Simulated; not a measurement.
# A point defect in KF: I on a F site, part 2 of 3

A defect calculation: I on a F site in KF, supercell of 40 sites, in the charges +1, 0, -1.

DFT PBE, scalar-relativistic, plane waves, PAW. Earlier steps stand in the parts before.

### Step 5. Dielectric tensors of the host

input.yaml

```yaml
crystal:
  lattice:
    - [0.0, 2.7103322427, 2.7103322427]
    - [2.7103322427, 0.0, 2.7103322427]
    - [2.7103322427, 2.7103322427, 0.0]
  atoms:
    - { symbol: K, position: [0.0, 0.0, 0.0] }
    - { symbol: F, position: [0.5, 0.5, 0.5] }
basis:
  ecutwfc: 420
kpoints:
  mp_grid: { grid: [8, 8, 8] }
hamiltonian:
  xc: pbe
scf:
  occupations: { method: fixed }
output: {}
phonons:
  method: dfpt
  dielectric: true
  rigid_motions: translations
```

Started as:

```sh
> dft run input.yaml --threads 4 --pin off --max-ram 6144MiB --backend cpu --events-out ev --progress --plain --runs-dir out
```

The program printed:

```text
Warning: RAYON_NUM_THREADS=4 ignored (pool sized by the plan → 4); use --threads N
[... 9 set-up lines as earlier in the session ...]
Crystal: 2 atoms, lattice volume = 39.820 Å³
Basis set: ecut = 420 eV, 749 PW (Γ), exchange–correlation on 54×54×54 points (8 copies of the dense FFT grid, shifted against one another)
Bands: 12, of which v1, the nominal top of the filled ones, is band 8 counted from 1 (7 counted from 0)
[... 1 set-up line as earlier in the session ...]
k-points: 59 of 512 (irreducible under 8 space group operations, time reversal used)
[... 8 set-up lines as earlier in the session ...]
SCF iter   1: F=—  HF=-2348.803036 eV  |F-HF|=—  |Δ(HF+E_count)|=         —  Δρ=6.90e-4  dr2=9.83e-5  ethr=1.77e-3  ⟨swp⟩=4.2  Hψ=3819  notcnv=0  defer=102
preconditioner: auto → none  [insulator: Δε(μ)=5.960 eV  Ē_g=17.450 eV  n_scr=14 (ndim 8)  ℏωp=22.0 eV  f_vac=0.142  ε∞_Penn≈2.6]
SCF iter   2: F=—  HF=-2348.803014 eV  |F-HF|=—  |Δ(HF+E_count)|=   2.17e-5  Δρ=1.07e-3  dr2=3.50e-4  ethr=6.14e-7  ⟨swp⟩=2.0  Hψ=1775  notcnv=0  defer=116
SCF iter   3: F=—  HF=-2348.802950 eV  |F-HF|=—  |Δ(HF+E_count)|=   6.39e-5  Δρ=4.21e-4  dr2=6.14e-5  ethr=6.14e-7  ⟨swp⟩=2.0  Hψ=1139  notcnv=0  defer=88
SCF iter   4: F=—  HF=-2348.802969 eV  |F-HF|=—  |Δ(HF+E_count)|=   1.93e-5  Δρ=2.17e-4  dr2=1.32e-5  ethr=3.84e-7  ⟨swp⟩=2.0  Hψ=1233  notcnv=0  defer=68
SCF iter   5: F=—  HF=-2348.802973 eV  |F-HF|=—  |Δ(HF+E_count)|=   3.07e-6  Δρ=1.73e-4  dr2=9.16e-6  ethr=8.23e-8  ⟨swp⟩=1.0  Hψ=708  notcnv=0
SCF iter   6: F=—  HF=-2348.802971 eV  |F-HF|=—  |Δ(HF+E_count)|=   1.95e-6  Δρ=8.57e-5  dr2=2.33e-6  ethr=5.73e-8  ⟨swp⟩=1.0  Hψ=708  notcnv=0
SCF iter   7: F=—  HF=-2348.802971 eV  |F-HF|=—  |Δ(HF+E_count)|=   2.81e-7  Δρ=1.61e-5  dr2=8.54e-8  ethr=1.45e-8  ⟨swp⟩=2.0  Hψ=876  notcnv=0
SCF iter   8: F=—  HF=-2348.802970 eV  |F-HF|=—  |Δ(HF+E_count)|=   9.43e-7  Δρ=2.58e-6  dr2=2.11e-9  ethr=5.34e-10  ⟨swp⟩=2.0  Hψ=883  notcnv=0
SCF iter   9: F=-2348.802970 eV  HF=-2348.802970 eV  |F-HF|=1.36e-12  |Δ(HF+E_count)|=  5.29e-10  Δρ=6.79e-8  dr2=1.44e-12  ethr=1.00e-12  ⟨swp⟩=4.1  Hψ=3373  notcnv=0
SCF 1 converged in 9 iterations: F = -2348.802970 eV  dr2 = 1.44e-12
DFPT response loops at Γ: preconditioner auto → none (the input reference at scf.mixing.eps_inf says where Resta's filter doesn't serve); β = 0.50; Broyden in place of MSR1
SCF converged after 9 iterations
Free energy (F): -2348.802970 eV
Harris-Foulkes:  -2348.802970 eV  (|F-HF|=1.36e-12)
Internal energy: -2348.802970 eV  (E = F + TS)
E sigma→0 (E₀):  -2348.802970 eV
Fermi energy:    1.172818 eV
--- Per-component energies (eV) ---
  E_band       = -130.690098
  E_kinetic    = 461.763091
  E_local      = -1133.130425  (includes V_loc(G=0)·N_el)
  E_nonlocal   = 85.888917
  E_hartree    = 409.127924
  E_xc         = -216.303536
  E_vxc        = -268.856283  (∫ρ·V_xc dr)
  E_paw        = -982.117908  (= ΣΔE_a)
  E_vpaw       = -94.613277  (= ΣTr[D̂ρ^β])
  E_aug_tail   = 0.002057  (compensation charges beyond the density's cutoff)
  E_ewald      = -974.033091
  E_smearing   = -0.000000  (= −TS)
  E_closure    = 0.000000  (closes the sum)
  Σ components = -2348.802970   (vs F -2348.802970, Δ=0.00e0)
--- Band table (eV; the first three rows and the last of 59) ---
  k-point 0: bands = ["-25.0732", "-17.4585", "-8.3529", "-8.3529", "-8.3529", "1.1728", "1.1728", "1.1728", "7.1338", "11.7252", "11.7252", "11.7252"]
  k-point 1: bands = ["-25.0620", "-17.4683", "-8.3902", "-8.3580", "-8.3580", "1.0408", "1.1248", "1.1248", "7.5503", "11.4819", "11.9217", "11.9217"]
  k-point 2: bands = ["-25.0349", "-17.4920", "-8.4793", "-8.3701", "-8.3701", "0.7621", "1.0125", "1.0125", "8.5984", "11.1290", "12.4034", "12.4034"]
  k-point 58: bands = ["-24.9765", "-17.4873", "-8.6888", "-8.6888", "-8.4344", "0.7996", "0.9991", "0.9991", "10.7607", "10.7607", "12.1244", "14.2031"]
--- Phonons (Γ-DFPT): 2 representative perturbations + reference, on 59 of 512 k-points (Σ response iterations 6) ---
  k mesh reduced under 8 symmetry operations, with k and −k counted as one. Each operation leaves every solved perturbation unchanged. A smaller set is not considered because the run solves the response to a homogeneous field
  ASR residual: 3.535e-5 → 0.000e0 eV/Å²; symmetrization residual: 8.667e-7 eV/Å²
  ASR residual per site (eV/Å²): 3.53e-5 2.34e-5
  Γ frequencies (cm⁻¹): 0.00 0.00 0.00 164.57 164.57 164.57
  ε∞ (high-frequency dielectric tensor):
        1.958015     0.000000    -0.000000
        0.000000     1.958015    -0.000000
       -0.000000     0.000000     1.958015
  ε⁰ (static dielectric tensor: ions relaxed, cell fixed):
        6.539418     0.000000    -0.000000
        0.000000     6.539418    -0.000000
       -0.000000    -0.000000     6.539418
  ε⁰ − ε∞ (ionic part):
        4.581404    -0.000000    -0.000000
       -0.000000     4.581404    -0.000000
       -0.000000    -0.000000     4.581404
  softest optical mode at Γ: 164.57 cm⁻¹; the repairs (sum rule, projections) moved no ω² at Γ by more than (0.64 cm⁻¹)²
  Born effective charges Z* (e; rows j = field, columns β = displacement):
    site 0:
         1.13306    0.00000   -0.00000
        -0.00000    1.13306   -0.00000
        -0.00000   -0.00000    1.13306
    site 1:
        -1.13306   -0.00000    0.00000
         0.00000   -1.13306    0.00000
         0.00000    0.00000   -1.13306
  Z* charge neutrality: 3.314e-5 e pre-enforcement
  k-mesh period / interband length: 30.7 Å / 0.84 Å = 36.36 at k = (0.0000, 0.0000, 0.0000), direct gap 5.961 eV — 14 or more, which is no proof of convergence
  optical modes at Γ without the LO–TO term, one row a degenerate level:
      ω (cm⁻¹)  modes    IR ((D/Å)²/amu)
        164.57      3             6.9497
  optical modes at Γ + LO–TO along q̂ = [1.0000, 0.0000, 0.0000]:
      ω (cm⁻¹)  modes    IR ((D/Å)²/amu)
        164.57      2             4.6332
        300.76      1             2.3166
  optical modes at Γ + LO–TO along q̂ = [0.0000, 1.0000, 0.0000]:
      ω (cm⁻¹)  modes    IR ((D/Å)²/amu)
        164.57      2             4.6332
        300.76      1             2.3166
  optical modes at Γ + LO–TO along q̂ = [0.0000, 0.0000, 1.0000]:
      ω (cm⁻¹)  modes    IR ((D/Å)²/amu)
        164.57      2             4.6332
        300.76      1             2.3166
```

Wall time 1.9 s (4 threads of an x86-64 CPU, shared host); peak memory 0.49 GiB.

The static tensor (mean 6.54) goes into the defect inputs, where it screens the image charges.

### Step 6. Host supercell without the defect

input.yaml

```yaml
crystal:
  lattice:
    - [-2.7103322427, 5.4206644854, -8.1309967281]
    - [2.7103322427, 5.4206644854, 8.1309967281]
    - [8.1309967281, -5.4206644854, -2.7103322427]
  atoms:
    - { symbol: K, position: [0.65, 0.55, 0.7] }
    - { symbol: K, position: [0.2, 0.4, 0.6] }
    - { symbol: K, position: [0.1, 0.7, 0.8] }
    - { symbol: K, position: [0.8, 0.6, 0.4] }
    - { symbol: K, position: [0.35, 0.45, 0.3] }
    - { symbol: K, position: [0.7, 0.9, 0.6] }
    - { symbol: K, position: [0.25, 0.75, 0.5] }
    - { symbol: K, position: [0.6, 0.2, 0.8] }
    - { symbol: K, position: [0.15, 0.05, 0.7] }
    - { symbol: K, position: [0.95, 0.65, 0.1] }
    - { symbol: K, position: [0.5, 0.5, 0.0] }
    - { symbol: K, position: [0.85, 0.95, 0.3] }
    - { symbol: K, position: [0.05, 0.35, 0.9] }
    - { symbol: K, position: [0.4, 0.8, 0.2] }
    - { symbol: K, position: [0.75, 0.25, 0.5] }
    - { symbol: K, position: [0.3, 0.1, 0.4] }
    - { symbol: K, position: [0.0, 0.0, 0.0] }
    - { symbol: K, position: [0.55, 0.85, 0.9] }
    - { symbol: K, position: [0.9, 0.3, 0.2] }
    - { symbol: K, position: [0.45, 0.15, 0.1] }
    - { symbol: F, position: [0.75, 0.75, 0.0] }
    - { symbol: F, position: [0.3, 0.6, 0.9] }
    - { symbol: F, position: [0.2, 0.9, 0.1] }
    - { symbol: F, position: [0.9, 0.8, 0.7] }
    - { symbol: F, position: [0.45, 0.65, 0.6] }
    - { symbol: F, position: [0.8, 0.1, 0.9] }
    - { symbol: F, position: [0.35, 0.95, 0.8] }
    - { symbol: F, position: [0.7, 0.4, 0.1] }
    - { symbol: F, position: [0.25, 0.25, 0.0] }
    - { symbol: F, position: [0.05, 0.85, 0.4] }
    - { symbol: F, position: [0.6, 0.7, 0.3] }
    - { symbol: F, position: [0.95, 0.15, 0.6] }
    - { symbol: F, position: [0.15, 0.55, 0.2] }
    - { symbol: F, position: [0.5, 0.0, 0.5] }
    - { symbol: F, position: [0.85, 0.45, 0.8] }
    - { symbol: F, position: [0.4, 0.3, 0.7] }
    - { symbol: F, position: [0.1, 0.2, 0.3] }
    - { symbol: F, position: [0.65, 0.05, 0.2] }
    - { symbol: F, position: [0.0, 0.5, 0.5] }
    - { symbol: F, position: [0.55, 0.35, 0.4] }
basis:
  ecutwfc: 420
  xc_grid: 2
kpoints:
  mp_grid: { grid: [2, 2, 2], shift: [0.5, 0.5, 0.5] }
hamiltonian:
  xc: pbe
scf:
  occupations: { method: gaussian, width: 0.01 }
output:
  forces: true
  stress: true
  eigenvalues: true
```

Started as:

```sh
> dft run input.yaml --threads 4 --pin off --max-ram 6144MiB --backend cpu --events-out ev --progress --plain --runs-dir out
```

The program printed, shortened:

```text
Warning: RAYON_NUM_THREADS=4 ignored (pool sized by the plan → 4); use --threads N
[...]
[... 4 set-up lines as earlier in the session ...]
[...]
Crystal: 40 atoms, lattice volume = 796.393 Å³
[...]
  atom   4  K     -0.00000000    -0.00000000     0.00000000
  atom   5  K      0.00000000     0.00000000     0.00000000
  atom   6  K      0.00000000     0.00000000    -0.00000000
  atom   7  K      0.00000000    -0.00000000    -0.00000000
  atom   8  K      0.00000000     0.00000000    -0.00000000
[...]
--- Stress (GPa, compression-positive) ---
        0.001916      -0.000000       0.000000
       -0.000000       0.001064       0.000000
       -0.000000       0.000000       0.001916
  P = ⅓ Tr σ = 0.0016 GPa (0.016 kbar)
--- Band table (eV) ---
[...]
```

Wall time 3.5 s (4 threads of an x86-64 CPU, shared host); peak memory 2.3 GiB.

The supercell's rows, in vectors of the relaxed cell: 0 -3 2; 2 1 0; -3 2 1.

### Step 7. Setting up the defect

The atom at (0.750, 0.750, 0.000) of the supercell is replaced. The other atoms start on their ideal sites. Its neighbours are 6 K at 2.71 Å.

### Step 8. Relaxing the defect, charge 0

Changes to input.yaml since step 6:

```diff
@@ -26,3 +26,3 @@
     - { symbol: K, position: [0.45, 0.15, 0.1] }
-    - { symbol: F, position: [0.75, 0.75, 0.0] }
+    - { symbol: I, position: [0.75, 0.75, 0.0] }
     - { symbol: F, position: [0.3, 0.6, 0.9] }
@@ -46,2 +46,10 @@
     - { symbol: F, position: [0.55, 0.35, 0.4] }
+  host:
+    lattice:
+      - [0.0, 2.7103322427, 2.7103322427]
+      - [2.7103322427, 0.0, 2.7103322427]
+      - [2.7103322427, 2.7103322427, 0.0]
+    atoms:
+      - { symbol: K, position: [0.0, 0.0, 0.0] }
+      - { symbol: F, position: [0.5, 0.5, 0.5] }
 basis:
@@ -57,3 +65,10 @@
   forces: true
-  stress: true
+  stress: false
   eigenvalues: true
+  charged_corrections:
+    defect_position: [0.75, 0.75, 0.0]
+    epsilon: [[6.5394, 0.0, 0.0], [0.0, 6.5394, 0.0], [0.0, 0.0, 6.5394]]
+relax:
+  adjacent_minimum: "off"
+  f_tol: 0.025
+  max_steps: 45
```

Started as:

```sh
> dft run input.yaml --threads 4 --pin off --max-ram 6144MiB --backend cpu --events-out ev --progress --plain --runs-dir out
```

The program printed, shortened:

```text
Warning: RAYON_NUM_THREADS=4 ignored (pool sized by the plan → 4); use --threads N
[...]
[... 2 set-up lines as earlier in the session ...]
Pseudopotential: I, paw, valence charge 17, recommended cutoff 420 eV (normal), I.paw
[... 2 set-up lines as earlier in the session ...]
[...]
Crystal: 40 atoms, lattice volume = 796.393 Å³
[...]
Fermi energy:    5.452351 eV
[...]
--- Forces (eV/Å), atoms counted from 1 ---
  atom   1  K     -0.00161068    -0.00000000     0.00140487
  atom   2  K     -0.00090040     0.00325037     0.00185319
  atom   3  K     -0.00185319    -0.00325037    -0.00090040
  atom   4  K      0.00090040     0.00325037    -0.00185319
  atom   5  K      0.00101954    -0.00000000     0.00489008
  atom   6  K     -0.00090040    -0.00325037     0.00185319
  atom   7  K     -0.00000000     0.00000000     0.00000000
  atom   8  K     -0.00185319     0.00325037    -0.00090040
[...]
```

### Step 9. The log goes on: I on a F site (b), charge +0, atoms relaxed at the host's cell

The log, continued, shortened:

```text
[...]
--- Band table (eV) ---
[...]
--- Relaxed structure (5 steps of the walk, 5 accepted, 0 SCFs on fresh bases) ---
  F+E_penalty+E_count = -53679.01908425 eV   max|allowed force component| = 2.499e-2 eV/Å
  atoms:
    - { symbol: K, position: [0.6330826210364696, 0.521887295354329, 0.6549699163907985] }
    - { symbol: K, position: [0.20931558507783338, 0.41183366537929417, 0.6104694471860764] }
[...]
    - { symbol: F, position: [0.8474532099577605, 0.44613303718033503, 0.7935862471380952] }
    - { symbol: F, position: [0.39039211020995884, 0.2917312612898053, 0.6889680143481905] }
    - { symbol: F, position: [0.10960788979004125, 0.2082687387101948, 0.31103198565180945] }
    - { symbol: F, position: [0.6525467900422397, 0.05386696281966516, 0.20641375286190475] }
    - { symbol: F, position: [0.0, 0.5, 0.5] }
    - { symbol: F, position: [0.543658696554338, 0.33637506724404354, 0.38003376379838133] }
```

It took 24 s on 4 threads of an x86-64 CPU, shared host; peak memory 2.4 GiB.

Relaxation path:

```csv
step,energy from step 1 (eV/cell),largest force component (eV/Å)
1,0.0000,3.1134
2,-2.3795,0.9873
3,-3.0188,0.1995
4,-3.0551,0.0422
5,-3.0574,0.0250
```

Step 1 is the start.

The largest move, 0.40 Å, is shared by several atoms, K1 among them.

### Step 10. Charge state +1


input.yaml

```yaml
crystal:
  lattice:
    - [-2.7103322427, 5.4206644854, -8.1309967281]
    - [2.7103322427, 5.4206644854, 8.1309967281]
    - [8.1309967281, -5.4206644854, -2.7103322427]
  atoms:
    - { symbol: K, position: [0.633082621, 0.5218872954, 0.6549699164], spin: 0.143 }
    - { symbol: K, position: [0.2093155851, 0.4118336654, 0.6104694472] }
    - { symbol: K, position: [0.0881663346, 0.6986357818, 0.7974819197] }
    - { symbol: K, position: [0.8013642182, 0.5988461379, 0.3895305528] }
    - { symbol: K, position: [0.3544266255, 0.4524902273, 0.3069168528] }
    - { symbol: K, position: [0.6986357818, 0.9011538621, 0.6104694472] }
    - { symbol: K, position: [0.25, 0.75, 0.5] }
    - { symbol: K, position: [0.5988461379, 0.2093155851, 0.7974819197] }
    - { symbol: K, position: [0.1455733745, 0.0475097727, 0.6930831472] }
    - { symbol: K, position: [0.9781127046, 0.633082621, 0.1111953257], spin: 0.143 }
    - { symbol: K, position: [0.4700613527, 0.4700613527, 0.0], spin: 0.143 }
    - { symbol: K, position: [0.866917379, 0.9781127046, 0.3450300836], spin: 0.143 }
    - { symbol: K, position: [0.0475097727, 0.3544266255, 0.9019363982] }
    - { symbol: K, position: [0.4118336654, 0.8013642182, 0.2025180803] }
    - { symbol: K, position: [0.75, 0.25, 0.5] }
    - { symbol: K, position: [0.2906844149, 0.0881663346, 0.3895305528] }
    - { symbol: K, position: [0.0299386473, 0.0299386473, 0.0], spin: 0.143 }
    - { symbol: K, position: [0.5218872954, 0.866917379, 0.8888046743], spin: 0.143 }
    - { symbol: K, position: [0.9011538621, 0.2906844149, 0.2025180803] }
    - { symbol: K, position: [0.4524902273, 0.1455733745, 0.0980636018] }
    - { symbol: I, position: [0.75, 0.75, 0.0], spin: 0.143 }
    - { symbol: F, position: [0.2917312613, 0.6027632469, 0.9013391511] }
    - { symbol: F, position: [0.2082687387, 0.8972367531, 0.0986608489] }
    - { symbol: F, position: [0.8972367531, 0.7985759041, 0.6889680143] }
    - { symbol: F, position: [0.4461330372, 0.65254679, 0.5986798272] }
    - { symbol: F, position: [0.7985759041, 0.1096078898, 0.9013391511] }
    - { symbol: F, position: [0.3363750672, 0.9563413034, 0.7927163707] }
    - { symbol: F, position: [0.7014240959, 0.3903921102, 0.0986608489] }
    - { symbol: F, position: [0.25, 0.25, 0.0] }
    - { symbol: F, position: [0.0538669628, 0.84745321, 0.4013201728] }
    - { symbol: F, position: [0.6027632469, 0.7014240959, 0.3110319857] }
    - { symbol: F, position: [0.9563413034, 0.1636249328, 0.6199662362] }
    - { symbol: F, position: [0.1636249328, 0.5436586966, 0.2072836293] }
    - { symbol: F, position: [0.5, 0.0, 0.5] }
    - { symbol: F, position: [0.84745321, 0.4461330372, 0.7935862471] }
    - { symbol: F, position: [0.3903921102, 0.2917312613, 0.6889680143] }
    - { symbol: F, position: [0.1096078898, 0.2082687387, 0.3110319857] }
    - { symbol: F, position: [0.65254679, 0.0538669628, 0.2064137529] }
    - { symbol: F, position: [0.0, 0.5, 0.5] }
    - { symbol: F, position: [0.5436586966, 0.3363750672, 0.3800337638] }
  host:
    lattice:
      - [0.0, 2.7103322427, 2.7103322427]
      - [2.7103322427, 0.0, 2.7103322427]
      - [2.7103322427, 2.7103322427, 0.0]
    atoms:
      - { symbol: K, position: [0.0, 0.0, 0.0] }
      - { symbol: F, position: [0.5, 0.5, 0.5] }
total_charge: 1
basis:
  ecutwfc: 420
  xc_grid: 2
kpoints:
  mp_grid: { grid: [2, 2, 2], shift: [0.5, 0.5, 0.5] }
hamiltonian:
  xc: pbe
scf:
  occupations: { method: gaussian, width: 0.01 }
output:
  forces: true
  stress: false
  eigenvalues: true
  populations: true
  charged_corrections:
    defect_position: [0.75, 0.75, 0.0]
    epsilon: [[6.5394, 0.0, 0.0], [0.0, 6.5394, 0.0], [0.0, 0.0, 6.5394]]
magnetization:
  spin_polarized: true
relax:
  adjacent_minimum: "off"
  f_tol: 0.025
  max_steps: 45
```

Started as:

```sh
> dft run input.yaml --threads 4 --pin off --max-ram 6144MiB --backend cpu --events-out ev --progress --plain --runs-dir out
```

The program printed, shortened:

```text
Warning: RAYON_NUM_THREADS=4 ignored (pool sized by the plan → 4); use --threads N
[...]
[... 5 set-up lines as earlier in the session ...]
[...]
Crystal: 40 atoms, lattice volume = 796.393 Å³
[...]
spin=Collinear: Kerker preconditioning applied to the charge; magnetization (m = ρ↑ − ρ↓) channel mixes plain (no charge-response kernel on spin).
[...]
spin=Collinear: Resta preconditioning applied to the charge; magnetization (m = ρ↑ − ρ↓) channel mixes plain (no charge-response kernel on spin).
[...]
SCF iter   4: F=—  HF=-53681.053666 eV  |F-HF|=—  |Δ(HF+E_count)|=   2.97e-2  Δρ=1.48e-3 (↑1.38e-3 ↓1.48e-3)  dr2=5.62e-2  dr2_m=1.61e-3  M=1.000 μB ∫|m|=1.024 μB  β_m=0.67  ethr=4.82e-5  ⟨swp⟩=3.3  Hψ=2254  notcnv=0  defer=214
```

### Step 11. More of the same log: I on a F site (b), charge +1, atoms relaxed at the host's cell

The log, continued, shortened:

```text
SCF iter   5: F=—  HF=-53681.044106 eV  |F-HF|=—  |Δ(HF+E_count)|=   9.56e-3  Δρ=7.38e-4 (↑3.77e-4 ↓7.38e-4)  dr2=9.29e-3  dr2_m=5.70e-4  M=1.000 μB ∫|m|=1.027 μB  β_m=0.68  ethr=1.71e-5  ⟨swp⟩=3.2  Hψ=2221  notcnv=0  defer=214
[...]
  F Makov-Payne    = -53680.966439  (F + E_corr1; no measured alignment; for a localised charge, not one spread in a band: unchecked)
  no potential alignment in this run, which stands beside a crystal: run the host's input off dft write-host-input, and read the two finished runs by dft place-levels (neither reads a slab, a wire or a sheet, whose cell leaves a vacuum)
--- Band table (eV; the first three rows and the last of 6) ---
```

### Step 12. The log goes on: I on a F site (b), charge +1, atoms relaxed at the host's cell

The log, continued, shortened:

```text
[...]
--- Relaxed structure (3 steps of the walk, 2 accepted, 0 SCFs on fresh bases) ---
  F+E_penalty+E_count = -53681.30939990 eV   max|allowed force component| = 2.372e-2 eV/Å
  atoms:
    - { symbol: K, position: [0.6321754142026096, 0.5183484082096155, 0.6505238224122251] }
    - { symbol: K, position: [0.20669999615068754, 0.4102671988933928, 0.6078011941938705] }
[...]
    - { symbol: F, position: [0.0, 0.5, 0.5] }
    - { symbol: F, position: [0.5431192754305314, 0.33533726506603423, 0.37845654049656535] }
--- Löwdin populations: 40 sites ---
  site symbol       q [e]    m [muB]
     0      K      8.1561     0.0003
     1      K      8.1417    -0.0001
     2      K      8.1417    -0.0001
     3      K      8.1417    -0.0001
     4      K      8.1368    -0.0001
     5      K      8.1417    -0.0001
     6      K      8.1379    -0.0001
     7      K      8.1417    -0.0001
```

### Step 13. More of the same log: I on a F site (b), charge +1, atoms relaxed at the host's cell

Output, continued, shortened:

```text
     8      K      8.1368    -0.0001
     9      K      8.1561     0.0003
    10      K      8.1531     0.0044
    11      K      8.1561     0.0003
    12      K      8.1368    -0.0001
    13      K      8.1417    -0.0001
    14      K      8.1379    -0.0001
    15      K      8.1417    -0.0001
    16      K      8.1531     0.0044
    17      K      8.1561     0.0003
    18      K      8.1417    -0.0001
    19      K      8.1368    -0.0001
[...]
    27      F      7.7559     0.0304
    28      F      7.7544     0.0406
    29      F      7.7614     0.0239
    30      F      7.7559     0.0304
    31      F      7.7752     0.0072
    32      F      7.7752     0.0072
    33      F      7.7764     0.0005
    34      F      7.7614     0.0239
    35      F      7.7559     0.0304
    36      F      7.7559     0.0304
    37      F      7.7614     0.0239
    38      F      7.7764     0.0005
    39      F      7.7752     0.0072
  spilling = 0.004581 (of n_electrons = 329.000000)
```

Run time: 50 s. Hardware: 4 threads of an x86-64 CPU, shared host; peak memory 3 GiB.

Step by step:

```csv
step,energy from step 1 (eV/cell),largest force component (eV/Å)
1,0.0000,0.3278
2x,0.1260,0.5696
3,-0.1406,0.0237
```

Step 1 is the start. 1 step was tried and not accepted (marked x).

The largest move, 0.07 Å, is shared by several atoms, F22 among them.

Total moment 1.00 μB. The largest moments inside atomic spheres (μB): I21 (0.41).

(Continued in part 3 of 3.)
